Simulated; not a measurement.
# SnH₄− (doublet): trial inputs and their diagnosis at a displaced geometry (v1)

3 inputs are run for SnH₄− (doublet) as typed; the log has to tell whether the result can be used and what must change.

Program: an electronic-structure code, Gaussian basis. Level of theory: the settings change from run to run. These are calculated values, not measurements.

34 further runs of the same task are left out: 10 for a known fault of the program, 9 that didn't finish, 15 set aside as unsound or not needed. Runs told in other sessions of the task aren't counted.

### 1 What is computed

The geometry is a PBE0/def2-TZVPD stationary point (not a proven minimum) with its atoms shifted at random (size 0.040 Å). No spin-orbit coupling is included. Elements past krypton take def2 core potentials.

5 atoms, charge -1, spin multiplicity 2.

Atoms are counted from 1 here; the program's logs count them from 0.

Bond lengths: Sn1–H2 1.739 Å, Sn1–H3 1.672 Å, Sn1–H4 1.791 Å, Sn1–H5 1.749 Å. Angles: H2–Sn1–H3 109.8°, H2–Sn1–H4 111.3°, H2–Sn1–H5 112.8°, H3–Sn1–H4 108.0°, H3–Sn1–H5 108.8°, H4–Sn1–H5 105.9°.

### 2 Try 1

File in.yaml:

```yaml
crystal:
  periodic: [false, false, false]
  atoms:
    - {symbol: Sn, position_ang: [0.000882, -0.000032, 0.001350]}
    - {symbol: H, position_ang: [1.011951, 0.999527, 1.003094]}
    - {symbol: H, position_ang: [-0.966789, -0.968467, 0.961682]}
    - {symbol: H, position_ang: [-1.066964, 0.991619, -1.039613]}
    - {symbol: H, position_ang: [0.917951, -1.018898, -1.084103]}
basis:
  gaussian: {orbitals: def2-SVP}
total_charge: -1
magnetization: {spin_polarized: false, initial_magnetization: 1}
correlation: {method: sc_nevpt2, electrons: outside_noble_gas, active_space: {window: {electrons: 5, orbitals: 3}}}
output: {forces: true}
```

Started as:

```sh
$ dft run in.yaml --threads 1 --pin off --events-out ev --progress --plain --max-ram 2393MiB
```

Standard output:

```text
Functional definition: HF
  name "HF"
  cite "Fock, Z. Phys. 61, 126 (1930) doi:10.1007/BF01340294"
  parent pbe
  exchange = exact_x
  correlation = 0
546 factors; integrals over basis functions are off by at most 4.5e-4 eV
mean field evaluation 1: about -5863.5350 eV, gradient 1.3e1 eV
mean field evaluation 2: about -5863.5423 eV, gradient 1.3e1 eV
mean field evaluation 4: about -5864.2850 eV, gradient 1.1e0 eV
mean field evaluation 8: about -5864.3176 eV, gradient 2.3e-1 eV
mean field evaluation 16: about -5864.3448 eV, gradient 4.8e-2 eV
mean field evaluation 32: about -5864.3455 eV, gradient 1.4e-5 eV
mean field evaluation 64: about -5864.2344 eV, gradient 1.8e-1 eV
mean field evaluation 96: about -5864.2754 eV, gradient 1.1e0 eV
a density is far from that of the atoms, so the factors are made again for it
563 factors; integrals over basis functions are off by at most 4.5e-4 eV
mean field evaluation 128: about -5864.3364 eV, gradient 1.5e-1 eV
mean field evaluation 160: about -5864.3455 eV, gradient 1.7e-4 eV
mean field evaluation 192: about -5864.2393 eV, gradient 4.1e-1 eV
mean field evaluation 224: about -5864.3434 eV, gradient 2.9e-1 eV
mean field evaluation 256: about -5864.3455 eV, gradient 1.1e-5 eV
mean field -5864.34552604 eV, -215.5107230858 hartree, gradient 2.9e-6 eV, S^2 0.750000; 12 other end points of the search recorded, 0 dependent functions left out
reference -5864.34552604 eV, -215.5107230858 hartree; 14, 13 occupied and 32, 33 virtual orbitals, 563 factors
state -5864.34552604 eV, -215.5107230858 hartree
state -5864.34552604 eV, -215.5107230858 hartree; corrected -5867.27230701 eV, -215.6182803026 hartree
WARN: 2 active orbitals are nearly empty or full. The corrections depend on them more than the energy does, and are more stable in an active space without them
the calculation of the forces begins
Error: an active orbital is full or empty, and SC-NEVPT2 has no forces then: leave it out of the active space
```

Run time: 5 s. Hardware: 1 thread of Arm Neoverse V1, shared host.

**Diagnosis.** The run stopped with an error. It says: «an active orbital is full or empty, and SC-NEVPT2 has no forces then: leave it out of the active space». Cure: drop the forces, or choose an active space whose orbitals are all partly filled.

### 3 Try 2

File in.yaml:

```yaml
crystal:
  periodic: [false, false, false]
  atoms:
    - {symbol: Sn, position_ang: [0.000882, -0.000032, 0.001350]}
    - {symbol: H, position_ang: [1.011951, 0.999527, 1.003094]}
    - {symbol: H, position_ang: [-0.966789, -0.968467, 0.961682]}
    - {symbol: H, position_ang: [-1.066964, 0.991619, -1.039613]}
    - {symbol: H, position_ang: [0.917951, -1.018898, -1.084103]}
basis:
  gaussian: {orbitals: def2-SVP}
total_charge: -1
magnetization: {spin_polarized: false, initial_magnetization: 1}
correlation: {method: dmrg, electrons: outside_noble_gas}
scf: {lower_state_search: off}
```

Same command.

Standard output:

```text
Error: YAML parse error: error: line 13 column 23: unknown variant `dmrg`, expected one of mp2, rpa, ccsd, ccsd_t, bccd, bccd_t, ccsdt, ccsdt_q, ccsdt_q_b, ccsdtq, fci, sc_nevpt2, fic_nevpt4_sd, fic_mrcisd_q, fic_mrcisd_q_relaxed
  --> <input>:13:23
   |
11 | total_charge: -1
12 | magnetization: {spin_polarized: false, initial_magnetization: 1}
13 | correlation: {method: dmrg, electrons: outside_noble_gas}
   |                       ^ unknown variant `dmrg`, expected one of mp2, rpa, ccsd, ccsd_t, bccd, bccd_t, ccsdt, ccsdt_q, ccsdt_q_b, ccsdtq, fci, sc_nevpt2, fic_nevpt4_sd, fic_mrcisd_q, fic_mrcisd_q_relaxed
14 | scf: {lower_state_search: off}
   |
```

Wall time 0.03 s (1 thread of Arm Neoverse V1, shared host).

What is wrong: The run was refused. The method's name isn't one that the program knows. Fix: name one from the list in the message.

### 4 Try 3

File in.yaml:

```yaml
crystal:
  periodic: [false, false, false]
  atoms:
    - {symbol: Sn, position_ang: [0.000882, -0.000032, 0.001350]}
    - {symbol: H, position_ang: [1.011951, 0.999527, 1.003094]}
    - {symbol: H, position_ang: [-0.966789, -0.968467, 0.961682]}
    - {symbol: H, position_ang: [-1.066964, 0.991619, -1.039613]}
    - {symbol: H, position_ang: [0.917951, -1.018898, -1.084103]}
basis:
  gaussian: {orbitals: def2-SVPD}
total_charge: -1
magnetization: {spin_polarized: false, initial_magnetization: 1}
correlation: {active_space: {ras: {orbitals: [4, 1, 50], electrons: 6, max_holes: 2, max_particles: 2}, fixed_orbitals: true}}
output: {forces: true}
```

Launched as before.

Standard output:

```text
Functional definition: HF
  name "HF"
  cite "Fock, Z. Phys. 61, 126 (1930) doi:10.1007/BF01340294"
  parent pbe
  exchange = exact_x
  correlation = 0
742 factors; integrals over basis functions are off by at most 2.6e-4 eV
mean field evaluation 1: about -5864.8034 eV, gradient 1.6e1 eV
mean field evaluation 2: about -5864.8415 eV, gradient 1.6e1 eV
mean field evaluation 4: about -5865.9152 eV, gradient 1.3e0 eV
mean field evaluation 8: about -5865.9327 eV, gradient 7.7e-4 eV
mean field evaluation 16: about -5864.8165 eV, gradient 3.8e0 eV
mean field evaluation 32: about -5865.8225 eV, gradient 1.4e0 eV
a density is far from that of the atoms, so the factors are made again for it
744 factors; integrals over basis functions are off by at most 2.6e-4 eV
mean field evaluation 64: about -5865.9327 eV, gradient 1.6e-4 eV
mean field evaluation 96: about -5864.0127 eV, gradient 1.5e1 eV
mean field -5865.93267526 eV, -215.5690497438 hartree, gradient 2.0e-6 eV, S^2 0.750000; 9 other end points of the search recorded, 0 dependent functions left out
reference -5865.93267526 eV, -215.5690497438 hartree; 14, 13 occupied and 50, 51 virtual orbitals, 744 factors
Error: 6 electrons in 55 orbitals form no window around the highest filled level of the reference
```

It took 2.4 s on 1 thread of Arm Neoverse V1, shared host.

Diagnosis: The run stopped with an error. The electron count of the restricted space is wrong. Fix: count the correlated electrons again.

### 5 Summary

| try | level | ended | cause | time |
| --- | --- | --- | --- | --- |
| 1 | NEVPT2(5,3)/def2-SVP | stopped by an error | an active orbital is full or empty, and SC-NEVPT2 has no forces then: leave it out of the active space | 5 s |
| 2 | 'dmrg'/def2-SVP | refused | the method's name isn't one that the program knows | 0.03 s |
| 3 | CISD/def2-SVPD | stopped by an error | the electron count of the restricted space is wrong | 2.4 s |

2 stopped by an error, 1 refused.
